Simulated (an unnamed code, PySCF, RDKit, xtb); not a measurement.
# CH2Se: a search for the lowest isomer, part 2 of 2

Given the formula CH2Se and nothing else, which arrangement of the atoms is the most stable in the gas at 298.15 K, and what are its properties?

xtb, the unnamed code and PySCF; isolated molecules. Earlier steps stand in the parts before.

**13. Frequencies after a tight-binding relaxation (GFN2-xTB)**

Contents of start.xyz:

```xyz
4
c279a
C     -1.552569    -0.287183     0.510253
Se    -0.280271     0.518747    -0.378225
H     -1.456140    -1.326951     0.855520
H     -2.499556     0.213804     0.758957
```

Run with:

```
xtb start.xyz --gfn 2 --ohess tight
```

The program printed, shortened:

```text
* xtb version 6.7.1
[...]
          :  # basis functions                  16          :
[...]
          :  # electrons                        12          :
[...]
          :  Hamiltonian                  GFN2-xTB          :
[...]
          :  net charge                          0          :
          :  unpaired electrons                  0          :
[...]
   *** convergence criteria satisfied after 12 iterations ***
[...]
   *** GEOMETRY OPTIMIZATION CONVERGED AFTER 4 ITERATIONS ***
[...]
   *** convergence criteria satisfied after 3 iterations ***
[...]
         ::                     SUMMARY                     ::
         :::::::::::::::::::::::::::::::::::::::::::::::::::::
         :: total energy              -6.282935083238 Eh    ::
         :: gradient norm              0.000141954046 Eh/a0 ::
         :: HOMO-LUMO gap              1.185380964028 eV    ::
         ::.................................................::
         :: SCC energy                -6.340847123241 Eh    ::
         :: -> isotropic ES            0.001398414534 Eh    ::
         :: -> anisotropic ES         -0.000393667096 Eh    ::
         :: -> anisotropic XC          0.006089966671 Eh    ::
         :: -> dispersion             -0.001251300046 Eh    ::
         :: repulsion energy           0.057912040003 Eh    ::
         :: add. restraining           0.000000000000 Eh    ::
         :: total charge               0.000000000000 e     ::
         :::::::::::::::::::::::::::::::::::::::::::::::::::::
[...]
         6        2.0000           -0.3702209             -10.0742 (HOMO)
         7                         -0.3266590              -8.8888 (LUMO)
[...]
     #   Z          covCN         q      C6AA      α(0)
     1   6 C        2.831    -0.019    28.470     8.744
     2  34 Se       0.981    -0.113   230.452    26.604
     3   1 H        0.926     0.066     2.128     2.281
     4   1 H        0.926     0.066     2.128     2.281
[...]
molecular dipole:
                 x           y           z       tot (Debye)
 q only:       -0.376      -0.238       0.262
   full:       -0.535      -0.339       0.374       1.869
molecular quadrupole (traceless):
[...]
          | TOTAL ENERGY               -6.282935083238 Eh   |
          | TOTAL ENTHALPY             -6.256034872194 Eh   |
          | TOTAL FREE ENERGY          -6.283639264807 Eh   |
          | GRADIENT NORM               0.000141964601 Eh/α |
[...]
```

**14. Electronic excitations (TD-B3LYP/def2-SVPD)**

An in-house driver calls PySCF's response routines at TD-B3LYP/def2-SVPD; it has no typed input.

The program printed:

```text
coarse grid: 17456 points
cycle   1  E = -2440.5294279089  dE = -8.378e-01  |g| = 1.675e-01  |ddm| = 2.335e+00
cycle   2  E = -2440.5201066144  dE =  9.321e-03  |g| = 2.145e-01  |ddm| = 5.481e-01
cycle   3  E = -2440.5327182921  dE = -1.261e-02  |g| = 1.273e-01  |ddm| = 3.499e-01
cycle   4  E = -2440.5368661917  dE = -4.148e-03  |g| = 6.495e-03  |ddm| = 1.111e-01
cycle   5  E = -2440.5368754509  dE = -9.259e-06  |g| = 3.684e-03  |ddm| = 1.230e-02
cycle   6  E = -2440.5368781692  dE = -2.718e-06  |g| = 3.881e-04  |ddm| = 4.686e-03
final grid: 35032 points
cycle   7  E = -2440.5368590707  dE =  8.290e-08  |g| = 6.451e-04  |ddm| = 1.468e-03
cycle   8  E = -2440.5368584372  dE =  6.336e-07  |g| = 1.557e-03  |ddm| = 2.022e-03
cycle   9  E = -2440.5368591920  dE = -7.548e-07  |g| = 1.421e-04  |ddm| = 1.523e-03
cycle  10  E = -2440.5368591951  dE = -3.120e-09  |g| = 5.707e-06  |ddm| = 1.418e-04
cycle  11  E = -2440.5368591951  dE =  2.728e-12  |g| = 1.498e-06  |ddm| = 9.110e-06
converged SCF energy = -2440.5368591951

Static polarisability (au): isotropic 41.808, principal 32.173 38.593 54.657

Singlet excitations
state   eV       nm        f      main configurations
  1   1.8447    672.1   0.00000   H->L 1.00
  2   5.4456    227.7   0.00385   H->L+1 0.99
  3   5.6344    220.0   0.17989   H-1->L 0.93
  4   5.9200    209.4   0.09528   H->L+2 1.00
  5   6.1335    202.1   0.00329   H-2->L 0.98
  6   6.5434    189.5   0.03987   H->L+3 0.99
  7   6.6791    185.6   0.00000   H->L+4 1.00
  8   7.5176    164.9   0.03002   H->L+5 0.88, H->L+6 0.09

Triplet excitations (Tamm-Dancoff, eV): 1.3477 2.7184 5.1151
```

The roots found:

| excited state | energy (eV) | strength |
| --- | --- | --- |
| 1 | 1.845 | 0.0000 |
| 2 | 5.446 | 0.0039 |
| 3 | 5.634 | 0.1799 |
| 4 | 5.920 | 0.0953 |
| 5 | 6.133 | 0.0033 |
| 6 | 6.543 | 0.0399 |
| 7 | 6.679 | 0.0000 |
| 8 | 7.518 | 0.0300 |

**15. NMR shieldings (GIAO PBE0/pcSseg-1)**

An in-house driver calls PySCF's response routines at GIAO PBE0/pcSseg-1; it has no typed input.

The program printed:

```text
coarse grid: 17456 points
cycle   1  E = -2440.2062402243  dE = -9.482e-01  |g| = 6.391e-01  |ddm| = 1.980e+00
cycle   2  E = -2440.2038057904  dE =  2.434e-03  |g| = 3.505e-01  |ddm| = 4.209e-01
cycle   3  E = -2440.2041720829  dE = -3.663e-04  |g| = 2.318e-01  |ddm| = 4.251e-01
cycle   4  E = -2440.2206627524  dE = -1.649e-02  |g| = 6.080e-02  |ddm| = 2.500e-01
cycle   5  E = -2440.2213269904  dE = -6.642e-04  |g| = 4.454e-03  |ddm| = 4.781e-02
cycle   6  E = -2440.2213307611  dE = -3.771e-06  |g| = 1.373e-03  |ddm| = 6.765e-03
final grid: 35032 points
cycle   7  E = -2440.2213117489  dE =  1.582e-06  |g| = 2.782e-03  |ddm| = 4.589e-03
cycle   8  E = -2440.2213026848  dE =  9.064e-06  |g| = 6.341e-03  |ddm| = 8.444e-03
cycle   9  E = -2440.2213138821  dE = -1.120e-05  |g| = 2.851e-04  |ddm| = 5.684e-03
cycle  10  E = -2440.2213138970  dE = -1.495e-08  |g| = 4.632e-05  |ddm| = 2.465e-04
cycle  11  E = -2440.2213138977  dE = -7.094e-10  |g| = 3.939e-06  |ddm| = 5.336e-05
converged SCF energy = -2440.2213138977

GIAO shielding tensors (ppm)
atom      isotropic    diamagn.    paramagn.     s11        s22        s33       span
  0 C     -108.273     255.462    -363.736   -304.165   -184.281    163.626    467.791
  1 Se   -1628.386    2999.334   -4627.720  -6443.119   -697.013   2254.974   8698.092
  2 H       18.564      29.472     -10.908     10.089     21.421     24.182     14.093
  3 H       18.564      28.130      -9.566     10.089     21.421     24.182     14.092
```

Isotropic shieldings (absolute, not shifts; non-relativistic, which misses 10 ppm and more beside bromine and heavier atoms):

| atoms | shielding (ppm) |
| --- | --- |
| C1 | -108.3 |
| Se2 | -1628.4 |
| H3 | 18.56 |
| H4 | 18.56 |

**16. The cation at the same geometry (PBE0/def2-TZVPD)**

Contents of input.yaml:

```yaml
crystal:
  periodic: [false, false, false]
  atoms:
    - symbol: C
      position_ang: [-1.552569, -0.287183, 0.510253]
    - symbol: Se
      position_ang: [-0.280271, 0.518747, -0.378225]
    - symbol: H
      position_ang: [-1.456140, -1.326951, 0.855520]
    - symbol: H
      position_ang: [-2.499556, 0.213804, 0.758957]
basis:
  gaussian:
    orbitals: def2-TZVPD
total_charge: 1
magnetization:
  spin_polarized: true
  initial_magnetization: 1
hamiltonian:
  xc: pbe0
```

Run with:

```
dft run input.yaml --threads 1 --pin off --max-ram 2610MiB --events-out events.jsonl --progress --plain --runs-dir runs
```

The program printed:

```text
Warning: RAYON_NUM_THREADS=1 ignored (pool sized by the plan → 1); use --threads N
[... 2 set-up lines as earlier in the session ...]
  parameter a = 0.25
  parameter kappa = 0.804
  parameter beta = 0.06672455060314922
  exchange = (1 - a)*pbe_x(kappa = kappa, mu = beta*pi^2/3) + a*exact_x
  correlation = pbe_c(beta = beta)
729 factors; their error is unknown
mean field evaluation 1: about -66384.9867 eV, gradient 5.5e1 eV
mean field evaluation 2: about -66346.5360 eV, gradient 8.3e1 eV
mean field evaluation 4: about -66400.0755 eV, gradient 5.5e0 eV
mean field evaluation 8: about -66400.1660 eV, gradient 1.7e-1 eV
mean field evaluation 16: about -66400.4492 eV, gradient 2.4e-3 eV
mean field -66400.44915531 eV, -2440.1714986168 hartree, gradient 2.0e-5 eV, S^2 0.779918; 2 other end points of the search recorded, 0 dependent functions left out
reference -66400.44917728 eV, -2440.1714994239 hartree; 21, 20 occupied and 91, 92 virtual orbitals, 729 factors
Total energy: -66400.44917728 eV, -2440.1714994239 hartree
```

Run time: 2.8 s. Hardware: 1 thread of Intel Xeon 6975P-C (Granite Rapids), shared host.

Difference from the parent: 8.86 eV.

**17. The anion at the same geometry (PBE0/def2-TZVPD)**

Contents of input.yaml:

```yaml
crystal:
  periodic: [false, false, false]
  atoms:
    - {symbol: C, position_ang: [-1.552569, -0.287183, 0.510253]}
    - {symbol: Se, position_ang: [-0.280271, 0.518747, -0.378225]}
    - {symbol: H, position_ang: [-1.456140, -1.326951, 0.855520]}
    - {symbol: H, position_ang: [-2.499556, 0.213804, 0.758957]}
basis:
  gaussian: {orbitals: def2-TZVPD}
total_charge: -1
magnetization: {spin_polarized: true, initial_magnetization: 1}
hamiltonian: {xc: {name: PBE0}}
scf: {lower_state_search: off}
```

Run with:

```
dft run input.yaml --threads 1 --pin off --max-ram 2610MiB --events-out events.jsonl --progress --plain --runs-dir runs
```

The program printed, shortened:

```text
Warning: RAYON_NUM_THREADS=1 ignored (pool sized by the plan → 1); use --threads N
[... 2 set-up lines as earlier in the session ...]
[...]
729 factors; their error is unknown
[...]
mean field -66410.06783892 eV, -2440.5249787196 hartree, gradient 2.8e-6 eV, S^2 0.757117; 0 other end points of the search recorded, 0 dependent functions left out
reference -66410.06787467 eV, -2440.5249800335 hartree; 22, 21 occupied and 90, 91 virtual orbitals, 729 factors
Total energy: -66410.06787467 eV, -2440.5249800335 hartree
Checks for a lower state left out: stability, starts, cluster_reference, orbital_swaps, neighbouring_geometries, increment
```

Wall time 1.4 s (1 thread of Intel Xeon 6975P-C (Granite Rapids), shared host).

Parent less the species with the added electron: 0.76 eV.

**18. The triplet at the same geometry (PBE0/def2-TZVPD)**

input.yaml, as its differences from that of step 17:

```diff
@@ -9,5 +9,3 @@
   gaussian: {orbitals: def2-TZVPD}
-total_charge: -1
-magnetization: {spin_polarized: true, initial_magnetization: 1}
+magnetization: {spin_polarized: true, initial_magnetization: 2}
 hamiltonian: {xc: {name: PBE0}}
-scf: {lower_state_search: off}
```

Run with:

```
dft run input.yaml --threads 1 --pin off --max-ram 2610MiB --events-out events.jsonl --progress --plain --runs-dir runs
```

The program printed, shortened:

```text
Warning: RAYON_NUM_THREADS=1 ignored (pool sized by the plan → 1); use --threads N
[... 7 set-up lines as earlier in the session ...]
729 factors; their error is unknown
mean field evaluation 1: about -66400.6729 eV, gradient 3.8e1 eV
mean field evaluation 2: about -66369.9269 eV, gradient 6.8e1 eV
mean field evaluation 4: about -66407.6299 eV, gradient 2.7e0 eV
mean field evaluation 8: about -66407.6995 eV, gradient 1.5e-1 eV
mean field evaluation 16: about -66407.9853 eV, gradient 9.0e-5 eV
mean field -66407.98527270 eV, -2440.4484458227 hartree, gradient 6.6e-6 eV, S^2 2.008091; 1 other end points of the search recorded, 0 dependent functions left out
reference -66407.98530139 eV, -2440.4484468769 hartree; 22, 20 occupied and 90, 92 virtual orbitals, 729 factors
Total energy: -66407.98530139 eV, -2440.4484468769 hartree
```

Wall time 2.2 s (1 thread of Intel Xeon 6975P-C (Granite Rapids), shared host).

It lies 1.33 eV above the singlet.

**19. Stability of the closed-shell solution (PBE0/def2-SVP)**

Contents of job.py:

```python
# C=[Se]
from pyscf import gto, dft

mol = gto.Mole()
mol.atom = '''
C   -1.552569  -0.287183   0.510253
Se  -0.280271   0.518747  -0.378225
H   -1.456140  -1.326951   0.855520
H   -2.499556   0.213804   0.758957
'''
mol.charge = 0
mol.verbose = 3
mol.max_memory = 1860
mol.basis = 'def2-svp'
mol.build()

mf = dft.RKS(mol)
mf.xc = 'pbe0'
mf = mf.density_fit(auxbasis='def2-universal-jkfit')
mf.max_cycle = 100
mf.grids.level = 3
mf.kernel()
if not mf.converged:
    mf = mf.newton().run(mf.mo_coeff, mf.mo_occ)

energy = mf.e_tot
print('E = %.10f Eh' % energy)
mo_i, mo_e, stable_i, stable_e = mf.stability(internal=True, external=True, return_status=True)
print('stable: internal', stable_i, 'external', stable_e)
```

Run with:

```
OMP_NUM_THREADS=1 python job.py
```

The program printed:

```text
converged SCF energy = -2440.1589055443
E = -2440.1589055443 Eh
<class 'pyscf.df.df_jk.DFRKS'> wavefunction is stable in the internal stability analysis
<class 'pyscf.df.df_jk.DFRKS'> wavefunction is stable in the real -> complex stability analysis
<class 'pyscf.df.df_jk.DFRKS'> wavefunction is stable in the RHF/RKS -> UHF/UKS stability analysis
stable: internal True external True
```

**20. What came out**

The summary covers parts 1 to 2.

| quantity | value |
| --- | --- |
| lowest structure found | C=[Se], singlet, C2v |
| next finalist | C=[Se], triplet, 32.1 kcal/mol higher in G |
| share at equilibrium, among the finalists | 100.0 % |
| funnel | 8 starts, 3 minima at GFN2-xTB, 5 screening runs, 3 relaxed, 3 ranked |
| harmonic wavenumbers, lowest and highest (r2SCAN-D4/def2-SVP) | 906 and 3188 cm⁻¹ |
| rotational constants, same geometry | 9.634, 0.4153, 0.3981 cm⁻¹ |
| dipole moment (PBE0/def2-TZVPD) | 1.56 D |
| HOMO energy (PBE0/def2-TZVPD) | -6.47 eV |
| LUMO energy (PBE0/def2-TZVPD) | -2.84 eV |
| HOMO–LUMO gap (PBE0/def2-TZVPD) | 3.63 eV |
| lowest excitation (TD-B3LYP/def2-SVPD) | 1.84 eV (f = 0.000) |
| strongest of the states computed, same level | 5.63 eV (f = 0.180) |
| lowest triplet excitation, same level, Tamm-Dancoff | 1.35 eV |
| vertical ionisation energy | 8.86 eV |
| vertical electron affinity | 0.76 eV |
| vertical triplet less singlet | +1.33 eV |

In words: The lowest structure found is `C=[Se]`. Among the finalists first place is clear (32.1 kcal/mol); structures outside the list aren't covered. r2SCAN-D4/def2-SVP, r2SCAN-D4/def2-SVP, relaxed, HF/def2-TZVPP and MP2/def2-TZVPP already put its bonding pattern lowest among the structures in one piece. A large T1 diagnostic among the finalists warns that one reference determinant may not suffice. It concerns: the finalist C#[SeH] (singlet). Measured dipole moment: 1.41 D (NIST CCCBDB Release 22 (SRD 101), experimental dipoles); the calculated dipole moment, 1.56 D, differs by +0.15 D. The search is not exhaustive (a finite list of starts, one conformer a finalist), so a lower isomer can't be ruled out.
